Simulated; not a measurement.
# C3H6B2: one molecule under many settings

How do the results and run time of C3H6B2 respond when the settings are drawn wide?

Program: an electronic-structure code, Gaussian basis. Level of theory: the settings change from run to run. These are calculated values, not measurements.

**1. The geometry**

The geometry comes from an earlier relaxation with PBE0-D4 in a triple-zeta def2 set; it is a stationary point, not always the lowest conformer.

SMILES `C#CBBC`, 11 atoms, charge 0, spin multiplicity 1.

Atoms are counted from 1 here; the program's logs count them from 0.

Bond lengths: C1–C2 1.210 Å, C1–H6 1.066 Å, C2–B3 1.504 Å, B3–B4 1.657 Å, B3–H7 1.202 Å, B4–C5 1.561 Å, B4–H8 1.207 Å, C5–H9 1.101 Å, C5–H10 1.094 Å, C5–H11 1.091 Å. Angles: C2–C1–H6 179.3°, C1–C2–B3 177.9°, C2–B3–B4 121.8°, C2–B3–H7 117.7°, B4–B3–H7 120.5°, B3–B4–C5 125.8°, B3–B4–H8 117.3°, C5–B4–H8 116.9°, B4–C5–H9 105.4°, B4–C5–H10 112.3°, B4–C5–H11 116.2°, H9–C5–H10 105.0°, H9–C5–H11 107.4°, H10–C5–H11 109.7°.

**2. wB97M-V/cc-pVTZ-DK**

in.yaml

```yaml
crystal:
  periodic: [false, false, false]
  atoms:
    - {symbol: C, position_ang: [-1.439248, 1.131494, 2.365872]}
    - {symbol: C, position_ang: [-0.642719, 1.112136, 1.454841]}
    - {symbol: B, position_ang: [0.322101, 1.044630, 0.302850]}
    - {symbol: B, position_ang: [0.082372, 0.021836, -0.977969]}
    - {symbol: C, position_ang: [0.655434, -1.423875, -1.110329]}
    - {symbol: H, position_ang: [-2.133653, 1.159147, 3.173683]}
    - {symbol: H, position_ang: [1.277805, 1.772843, 0.331760]}
    - {symbol: H, position_ang: [-0.540896, 0.450215, -1.918023]}
    - {symbol: H, position_ang: [1.489154, -1.344178, -1.825507]}
    - {symbol: H, position_ang: [-0.054843, -2.110550, -1.579522]}
    - {symbol: H, position_ang: [1.049793, -1.870797, -0.197055]}
basis:
  gaussian: {orbitals: cc-pVTZ-DK}
hamiltonian: {xc: {name: wB97M-V}}
output: {forces: true}
```

On the command line:

```bash
dft run in.yaml --threads 2 --pin off --events-out ev --progress --plain --max-ram 4352MiB
```

The log of the run:

```text
Functional definition: wB97M-V
  name "wB97M-V"
  cite "Mardirossian & Head-Gordon, J. Chem. Phys. 144, 214110 (2016) doi:10.1063/1.4952647"
  cite "Becke, J. Chem. Phys. 107, 8554 (1997) doi:10.1063/1.475007"
  cite "Vydrov & Van Voorhis, J. Chem. Phys. 133, 244103 (2010) doi:10.1063/1.3521275"
  # Of w^i u^j: cxij and so on, Table III.
  parameter omega = 0.3/bohr
  parameter cx = 0.15
  parameter cx01 = 1.007
  parameter cx10 = 0.259
  parameter css00 = 0.443
  parameter css04 = -1.437
  parameter css10 = -4.535
  parameter css20 = -3.390
  parameter css43 = 4.278
  parameter cos00 = 1.000
  parameter cos10 = 1.358
  parameter cos20 = 2.924
  parameter cos21 = -8.812
  parameter cos60 = -1.390
  parameter cos61 = 9.142
  parameter b = 6.0
  parameter c = 0.01
  gx(w, u) = 1 - cx + cx01*u + cx10*w
  gss(w, u) = css00 + css04*u^4 + css10*w + css20*w^2 + css43*w^4*u^3
  gos(w, u) = cos00 + cos10*w + (cos20 + cos21*u)*w^2 + (cos60 + cos61*u)*w^6
  exchange = spin_sum(e_x_unif_sr(omega)*gx(b97_w, b97_u_x)) + cx*exact_x_sr(omega) + exact_x_lr(omega)
  correlation = spin_sum(e_c_pw_mod_same_spin*gss(b97_w, b97_u_same))
      + integral(e_c_pw_mod_opposite_spin*gos(b97_w_opposite, b97_u_opposite)) + vv10(b, c)
1281 factors; their error is unknown
321 factors; integrals over basis functions are off by at most 1.2e-5 eV
mean field evaluation 1: about -4554.7756 eV, gradient 4.5e1 eV
mean field evaluation 2: about -4557.2913 eV, gradient 3.1e1 eV
mean field evaluation 4: about -4559.4100 eV, gradient 2.8e0 eV
mean field evaluation 8: about -4559.4135 eV, gradient 5.3e-2 eV
mean field evaluation 16: about -4559.4135 eV, gradient 1.4e-4 eV
mean field -4559.41352910 eV, -167.5553567130 hartree, gradient 5.2e-5 eV, S^2 0.000000; 0 other end points of the search recorded, 0 dependent functions left out
the calculation of the forces begins
reference -4559.41358186 eV, -167.5553586520 hartree; 17, 17 occupied and 217, 217 virtual orbitals, 1281 factors
Total energy: -4559.41358186 eV, -167.5553586520 hartree
Relativity: scalar
Atom 0 at    -1.439248     1.131494     2.365872 Å, force     0.187521     0.001513    -0.208771 eV/Å
Atom 1 at    -0.642719     1.112136     1.454841 Å, force    -0.376301     0.013406     0.441019 eV/Å
Atom 2 at     0.322101     1.044630     0.302850 Å, force     0.246983     0.074150    -0.157121 eV/Å
Atom 3 at     0.082372     0.021836    -0.977969 Å, force    -0.087671     0.096861    -0.123780 eV/Å
Atom 4 at     0.655434    -1.423875    -1.110329 Å, force     0.040234    -0.106095    -0.013824 eV/Å
Atom 5 at    -2.133653     1.159147     3.173683 Å, force     0.083077    -0.003765    -0.095889 eV/Å
Atom 6 at     1.277805     1.772843     0.331760 Å, force    -0.143136    -0.103329     0.008362 eV/Å
Atom 7 at    -0.540896     0.450215    -1.918023 Å, force     0.082208    -0.059401     0.128690 eV/Å
Atom 8 at     1.489154    -1.344178    -1.825507 Å, force    -0.061858    -0.004169     0.055259 eV/Å
Atom 9 at    -0.054843    -2.110550    -1.579522 Å, force     0.061201     0.056522     0.041935 eV/Å
Atom 10 at     1.049793    -1.870797    -0.197055 Å, force    -0.032258     0.034309    -0.075880 eV/Å
Dipole moment:    -0.045083    -0.135537     0.054486 e Å
```

It took 30 s on 2 threads of Intel Xeon at 2.50GHz, shared host; peak memory 0.72 GiB.

Largest force 0.580 eV/Å, dipole 0.73 D.

**3. B3LYP/x2c-TZVPPall**

This run has charge +1, multiplicity 2, atoms shaken by 0.15 Å, D3(BJ) dispersion, the search for lower states set to off.

in.yaml

```yaml
crystal:
  periodic: [false, false, false]
  atoms:
    - {symbol: C, position_ang: [-1.265215, 1.389962, 2.317582]}
    - {symbol: C, position_ang: [-0.529067, 1.262550, 1.363377]}
    - {symbol: B, position_ang: [0.609210, 0.679404, 0.196602]}
    - {symbol: B, position_ang: [0.443518, 0.026698, -0.873632]}
    - {symbol: C, position_ang: [0.664958, -1.570460, -1.153276]}
    - {symbol: H, position_ang: [-2.120798, 1.356574, 3.018282]}
    - {symbol: H, position_ang: [1.329099, 1.741718, 0.418554]}
    - {symbol: H, position_ang: [-0.528575, 0.295672, -1.991628]}
    - {symbol: H, position_ang: [1.645634, -1.145962, -1.957804]}
    - {symbol: H, position_ang: [0.023388, -1.945426, -1.558586]}
    - {symbol: H, position_ang: [1.200190, -1.962561, -0.121271]}
basis:
  gaussian: {orbitals: x2c-TZVPPall}
total_charge: 1
magnetization: {spin_polarized: true, initial_magnetization: 1}
hamiltonian: {xc: {name: B3LYP}, dispersion: d3bj}
scf: {lower_state_search: off}
```

The command is unchanged.

The log of the run:

```text
Functional definition: B3LYP
  name "B3LYP"
  cite "Stephens, Devlin, Chabalowski & Frisch, J. Phys. Chem. 98, 11623 (1994) doi:10.1021/j100096a001"
  cite "Becke, Phys. Rev. A 38, 3098 (1988) doi:10.1103/PhysRevA.38.3098"
  cite "Lee, Yang & Parr, Phys. Rev. B 37, 785 (1988) doi:10.1103/PhysRevB.37.785"
  cite "Vosko, Wilk & Nusair, Can. J. Phys. 58, 1200 (1980) doi:10.1139/p80-159"
  parameter a0 = 0.2
  parameter ax = 0.72
  parameter ac = 0.81
  exchange = (1 - a0 - ax)*slater_x + ax*b88_x + a0*exact_x
  correlation = (1 - ac)*vwn_rpa_c + ac*lyp_c
these checks for a lower state are left out or cut short: stability, starts, cluster_reference, orbital_swaps, neighbouring_geometries, increment
1234 factors; their error is unknown
mean field evaluation 1: about -4527.0363 eV, gradient 5.8e1 eV
mean field evaluation 2: about -4503.8679 eV, gradient 7.9e1 eV
mean field evaluation 4: about -4541.8524 eV, gradient 2.2e1 eV
mean field evaluation 8: about -4545.4179 eV, gradient 1.1e0 eV
mean field evaluation 16: about -4545.4409 eV, gradient 4.1e-1 eV
mean field evaluation 32: about -4545.4420 eV, gradient 2.2e-4 eV
mean field -4545.44199517 eV, -167.0419123111 hartree, gradient 5.3e-6 eV, S^2 0.758323; 0 other end points of the search recorded, 0 dependent functions left out
reference -4545.44228930 eV, -167.0419231202 hartree; 17, 16 occupied and 222, 223 virtual orbitals, 1234 factors
Total energy: -4545.80721074 eV, -167.0553337361 hartree
Relativity: scalar
Checks for a lower state left out: stability, starts, cluster_reference, orbital_swaps, neighbouring_geometries, increment
```

It took 24 s on 2 threads of Intel Xeon at 2.50GHz, shared host; peak memory 0.61 GiB.

⟨S²⟩ 0.758.

**4. CAM-B3LYP/def2-TZVP**

This run has coordinates scaled by 0.92, D4 dispersion.

in.yaml

```yaml
crystal:
  periodic: [false, false, false]
  atoms:
    - {symbol: C, position_ang: [-1.324109, 1.040974, 2.176603]}
    - {symbol: C, position_ang: [-0.591302, 1.023165, 1.338454]}
    - {symbol: B, position_ang: [0.296333, 0.961059, 0.278622]}
    - {symbol: B, position_ang: [0.075782, 0.020089, -0.899732]}
    - {symbol: C, position_ang: [0.602999, -1.309965, -1.021503]}
    - {symbol: H, position_ang: [-1.962961, 1.066416, 2.919789]}
    - {symbol: H, position_ang: [1.175580, 1.631016, 0.305220]}
    - {symbol: H, position_ang: [-0.497624, 0.414197, -1.764581]}
    - {symbol: H, position_ang: [1.370022, -1.236644, -1.679467]}
    - {symbol: H, position_ang: [-0.050455, -1.941706, -1.453160]}
    - {symbol: H, position_ang: [0.965809, -1.721133, -0.181291]}
basis:
  gaussian: {orbitals: def2-TZVP}
hamiltonian: {xc: {name: CAM-B3LYP}, dispersion: d4}
```

The command is unchanged.

The log of the run:

```text
Functional definition: CAM-B3LYP
  name "CAM-B3LYP"
  cite "Yanai, Tew & Handy, Chem. Phys. Lett. 393, 51 (2004) doi:10.1016/j.cplett.2004.06.011"
  cite "Iikura, Tsuneda, Yanai & Hirao, J. Chem. Phys. 115, 3540 (2001) doi:10.1063/1.1383587"
  cite "Becke, Phys. Rev. A 38, 3098 (1988) doi:10.1103/PhysRevA.38.3098"
  cite "Lee, Yang & Parr, Phys. Rev. B 37, 785 (1988) doi:10.1103/PhysRevB.37.785"
  cite "Vosko, Wilk & Nusair, Can. J. Phys. 58, 1200 (1980) doi:10.1139/p80-159"
  parameter alpha = 0.19
  parameter beta = 0.46
  parameter omega = 0.33/bohr
  parameter ac = 0.81
  # Exact exchange under (alpha + beta erf(omega r))/r, Becke's under what is left of 1/r.
  exchange = (1 - alpha - beta)*b88_x + beta*b88_x_sr(omega) + alpha*exact_x + beta*exact_x_lr(omega)
  correlation = (1 - ac)*vwn5_c + ac*lyp_c
1142 factors; their error is unknown
345 factors; integrals over basis functions are off by at most 1.7e-5 eV
mean field evaluation 1: about -4546.3649 eV, gradient 6.4e1 eV
mean field evaluation 2: about -4549.3776 eV, gradient 5.1e1 eV
mean field evaluation 4: about -4555.3419 eV, gradient 3.8e0 eV
mean field evaluation 8: about -4555.3634 eV, gradient 4.5e-2 eV
mean field evaluation 16: about -4555.3634 eV, gradient 2.0e-5 eV
mean field -4555.36341344 eV, -167.4065177078 hartree, gradient 2.0e-5 eV, S^2 0.000000; 0 other end points of the search recorded, 0 dependent functions left out
reference -4555.36354819 eV, -167.4065226598 hartree; 17, 17 occupied and 174, 174 virtual orbitals, 1142 factors
Total energy: -4555.52584009 eV, -167.4124867769 hartree
```

It took 12 s on 2 threads of Intel Xeon at 2.50GHz, shared host; peak memory 0.34 GiB.

**5. wB97M-V/def2-SVP**

This run has charge -1, multiplicity 2.

in.yaml

```yaml
crystal:
  periodic: [false, false, false]
  atoms:
    - {symbol: C, position_ang: [-1.439248, 1.131494, 2.365872]}
    - {symbol: C, position_ang: [-0.642719, 1.112136, 1.454841]}
    - {symbol: B, position_ang: [0.322101, 1.044630, 0.302850]}
    - {symbol: B, position_ang: [0.082372, 0.021836, -0.977969]}
    - {symbol: C, position_ang: [0.655434, -1.423875, -1.110329]}
    - {symbol: H, position_ang: [-2.133653, 1.159147, 3.173683]}
    - {symbol: H, position_ang: [1.277805, 1.772843, 0.331760]}
    - {symbol: H, position_ang: [-0.540896, 0.450215, -1.918023]}
    - {symbol: H, position_ang: [1.489154, -1.344178, -1.825507]}
    - {symbol: H, position_ang: [-0.054843, -2.110550, -1.579522]}
    - {symbol: H, position_ang: [1.049793, -1.870797, -0.197055]}
basis:
  gaussian: {orbitals: def2-SVP}
total_charge: -1
magnetization: {spin_polarized: true, initial_magnetization: 1}
hamiltonian: {xc: {name: wB97M-V}}
output: {forces: true}
```

Launched as before.

The log of the run:

```text
Functional definition: wB97M-V
  name "wB97M-V"
  cite "Mardirossian & Head-Gordon, J. Chem. Phys. 144, 214110 (2016) doi:10.1063/1.4952647"
  cite "Becke, J. Chem. Phys. 107, 8554 (1997) doi:10.1063/1.475007"
  cite "Vydrov & Van Voorhis, J. Chem. Phys. 133, 244103 (2010) doi:10.1063/1.3521275"
  # Of w^i u^j: cxij and so on, Table III.
  parameter omega = 0.3/bohr
  parameter cx = 0.15
  parameter cx01 = 1.007
  parameter cx10 = 0.259
  parameter css00 = 0.443
  parameter css04 = -1.437
  parameter css10 = -4.535
  parameter css20 = -3.390
  parameter css43 = 4.278
  parameter cos00 = 1.000
  parameter cos10 = 1.358
  parameter cos20 = 2.924
  parameter cos21 = -8.812
  parameter cos60 = -1.390
  parameter cos61 = 9.142
  parameter b = 6.0
  parameter c = 0.01
  gx(w, u) = 1 - cx + cx01*u + cx10*w
  gss(w, u) = css00 + css04*u^4 + css10*w + css20*w^2 + css43*w^4*u^3
  gos(w, u) = cos00 + cos10*w + (cos20 + cos21*u)*w^2 + (cos60 + cos61*u)*w^6
  exchange = spin_sum(e_x_unif_sr(omega)*gx(b97_w, b97_u_x)) + cx*exact_x_sr(omega) + exact_x_lr(omega)
  correlation = spin_sum(e_c_pw_mod_same_spin*gss(b97_w, b97_u_same))
      + integral(e_c_pw_mod_opposite_spin*gos(b97_w_opposite, b97_u_opposite)) + vv10(b, c)
1038 factors; integrals over basis functions are off by at most 1.3e-3 eV
302 factors; integrals over basis functions are off by at most 1.2e-5 eV
mean field evaluation 1: about -4550.0717 eV, gradient 1.9e1 eV
mean field evaluation 2: about -4551.6941 eV, gradient 1.2e1 eV
mean field evaluation 4: about -4552.4076 eV, gradient 1.0e0 eV
mean field evaluation 8: about -4552.5474 eV, gradient 6.2e-2 eV
mean field evaluation 16: about -4552.5475 eV, gradient 1.7e-3 eV
mean field evaluation 32: about -4552.5475 eV, gradient 3.7e-5 eV
mean field -4552.54752187 eV, -167.3030356010 hartree, gradient 2.7e-6 eV, S^2 0.759881; 2 other end points of the search recorded, 0 dependent functions left out
the calculation of the forces begins
reference -4552.54756728 eV, -167.3030372698 hartree; 18, 17 occupied and 82, 83 virtual orbitals, 1038 factors
Total energy: -4552.54756728 eV, -167.3030372698 hartree
Atom 0 at    -1.439248     1.131494     2.365872 Å, force    -1.808804     0.079656     2.074322 eV/Å
Atom 1 at    -0.642719     1.112136     1.454841 Å, force     1.703318    -0.146345    -1.928743 eV/Å
Atom 2 at     0.322101     1.044630     0.302850 Å, force    -0.051032     0.022115     0.330131 eV/Å
Atom 3 at     0.082372     0.021836    -0.977969 Å, force     0.057994     0.529956     0.496013 eV/Å
Atom 4 at     0.655434    -1.423875    -1.110329 Å, force    -0.061470    -0.356157    -0.295142 eV/Å
Atom 5 at    -2.133653     1.159147     3.173683 Å, force    -0.175178     0.007864     0.195623 eV/Å
Atom 6 at     1.277805     1.772843     0.331760 Å, force     0.468968     0.393826    -0.072126 eV/Å
Atom 7 at    -0.540896     0.450215    -1.918023 Å, force    -0.229978    -0.166671    -0.723697 eV/Å
Atom 8 at     1.489154    -1.344178    -1.825507 Å, force     0.214417     0.027304    -0.181067 eV/Å
Atom 9 at    -0.054843    -2.110550    -1.579522 Å, force    -0.207657    -0.351023    -0.203096 eV/Å
Atom 10 at     1.049793    -1.870797    -0.197055 Å, force     0.089422    -0.040526     0.307784 eV/Å
Dipole moment:    -0.009600    -0.685612    -0.302145 e Å
```

Run time: 47 s. Hardware: 2 threads of Intel Xeon at 2.50GHz, shared host; peak memory 0.43 GiB.

Largest force 2.753 eV/Å, ⟨S²⟩ 0.760.

**6. revPBE0/def2-TZVP**

This run has a grid of angular degree 47, high accuracy.

Changes to in.yaml since step 5:

```diff
@@ -15,6 +15,4 @@
 basis:
-  gaussian: {orbitals: def2-SVP}
-total_charge: -1
-magnetization: {spin_polarized: true, initial_magnetization: 1}
-hamiltonian: {xc: {name: wB97M-V}}
-output: {forces: true}
+  gaussian: {orbitals: def2-TZVP, final_grid: {core_spheres: 20, valence_spheres: 16, degree: 47}}
+hamiltonian: {xc: {name: revPBE0}}
+accuracy: high
```

Same command.

The log of the run:

```text
Functional definition: revPBE0
  name "revPBE0"
  cite "Zhang & Yang, Phys. Rev. Lett. 80, 890 (1998) doi:10.1103/PhysRevLett.80.890"
  cite "Adamo & Barone, J. Chem. Phys. 110, 6158 (1999) doi:10.1063/1.478522"
  cite "Perdew, Burke & Ernzerhof, Phys. Rev. Lett. 77, 3865 (1996) doi:10.1103/PhysRevLett.77.3865"
  parameter a = 0.25
  parameter kappa = 1.245
  parameter beta = 0.06672455060314922
  exchange = (1 - a)*pbe_x(kappa = kappa, mu = beta*pi^2/3) + a*exact_x
  correlation = pbe_c(beta = beta)
3376 factors; integrals over basis functions are off by at most 1.2e-8 eV
mean field evaluation 1: about -4549.9523 eV, gradient 5.9e1 eV
mean field evaluation 2: about -4548.5538 eV, gradient 6.0e1 eV
mean field evaluation 4: about -4558.1153 eV, gradient 6.9e0 eV
mean field evaluation 8: about -4558.4181 eV, gradient 3.6e-1 eV
mean field evaluation 16: about -4558.4184 eV, gradient 6.3e-5 eV
mean field -4558.41842900 eV, -167.5187874588 hartree, gradient 3.2e-8 eV, S^2 0.000000; 0 other end points of the search recorded, 0 dependent functions left out
reference -4558.41843329 eV, -167.5187876165 hartree; 17, 17 occupied and 174, 174 virtual orbitals, 3376 factors
Total energy: -4558.41843329 eV, -167.5187876165 hartree
```

Run time: 29 s. Hardware: 2 threads of Intel Xeon at 2.50GHz, shared host; peak memory 0.95 GiB.

**7. BLYP/STO-3G**

Options: atoms shaken by 0.15 Å, D3(BJ) dispersion.

in.yaml

```yaml
crystal:
  periodic: [false, false, false]
  atoms:
    - {symbol: C, position_ang: [-1.290093, 1.068982, 2.579599]}
    - {symbol: C, position_ang: [-0.613474, 1.203850, 1.430209]}
    - {symbol: B, position_ang: [0.240524, 1.144119, 0.436969]}
    - {symbol: B, position_ang: [-0.149139, 0.122131, -1.188944]}
    - {symbol: C, position_ang: [0.689311, -1.571836, -0.935426]}
    - {symbol: H, position_ang: [-2.048948, 1.239745, 3.016041]}
    - {symbol: H, position_ang: [1.395625, 1.782876, 0.264484]}
    - {symbol: H, position_ang: [-0.464980, 0.272669, -1.656801]}
    - {symbol: H, position_ang: [1.535543, -1.346518, -1.608200]}
    - {symbol: H, position_ang: [0.088086, -2.348605, -1.434005]}
    - {symbol: H, position_ang: [1.073778, -1.848435, 0.017412]}
basis:
  gaussian: {orbitals: STO-3G}
hamiltonian: {xc: {name: BLYP}, dispersion: d3bj}
output: {forces: true}
```

Same command.

The log of the run:

```text
Functional definition: BLYP
  name "BLYP"
  cite "Becke, Phys. Rev. A 38, 3098 (1988) doi:10.1103/PhysRevA.38.3098"
  cite "Lee, Yang & Parr, Phys. Rev. B 37, 785 (1988) doi:10.1103/PhysRevB.37.785"
  parameter beta = 0.0042
  parameter a = 0.04918
  parameter b = 0.132
  parameter c = 0.2533
  parameter d = 0.349
  exchange = b88_x(beta = beta)
  correlation = lyp_c(a = a, b = b, c = c, d = d)
407 factors; integrals over basis functions are off by at most 1.2e-4 eV
mean field evaluation 1: about -4478.0582 eV, gradient 1.1e1 eV
mean field evaluation 2: about -4473.9296 eV, gradient 3.9e1 eV
mean field evaluation 4: about -4478.3813 eV, gradient 1.7e0 eV
mean field evaluation 8: about -4478.1833 eV, gradient 9.8e-2 eV
mean field evaluation 16: about -4478.1833 eV, gradient 6.0e-6 eV
mean field -4478.18333600 eV, -164.5702021762 hartree, gradient 6.0e-6 eV, S^2 0.000000; 0 other end points of the search recorded, 0 dependent functions left out
the calculation of the forces begins
reference -4478.18362614 eV, -164.5702128389 hartree; 17, 17 occupied and 14, 14 virtual orbitals, 407 factors
Total energy: -4478.60559572 eV, -164.5857199347 hartree
Atom 0 at    -1.290093     1.068982     2.579599 Å, force    15.495905    -0.639250   -14.207629 eV/Å
Atom 1 at    -0.613474     1.203850     1.430209 Å, force    -8.589859    -1.162940    13.447747 eV/Å
Atom 2 at     0.240524     1.144119     0.436969 Å, force     7.558075    -0.294698   -11.201574 eV/Å
Atom 3 at    -0.149139     0.122131    -1.188944 Å, force    55.279983   -27.238435    83.990982 eV/Å
Atom 4 at     0.689311    -1.571836    -0.935426 Å, force    -2.205581     4.409256    -3.379223 eV/Å
Atom 5 at    -2.048948     1.239745     3.016041 Å, force   -12.729072     2.033046     8.164154 eV/Å
Atom 6 at     1.395625     1.782876     0.264484 Å, force    -2.369812    -1.456008     0.731937 eV/Å
Atom 7 at    -0.464980     0.272669    -1.656801 Å, force   -52.981000    25.083865   -79.396165 eV/Å
Atom 8 at     1.535543    -1.346518    -1.608200 Å, force     0.556254    -0.352061    -0.155001 eV/Å
Atom 9 at     0.088086    -2.348605    -1.434005 Å, force    -0.171528    -0.249088     0.214576 eV/Å
Atom 10 at     1.073778    -1.848435     0.017412 Å, force     0.156633    -0.133686     1.790196 eV/Å
Dipole moment:    -0.038406    -0.115983     0.132670 e Å
```

Wall time 1.8 s (2 threads of Intel Xeon at 2.50GHz, shared host).

Largest force 104.174 eV/Å, dipole 0.87 D.

[end of part 1 of 2]
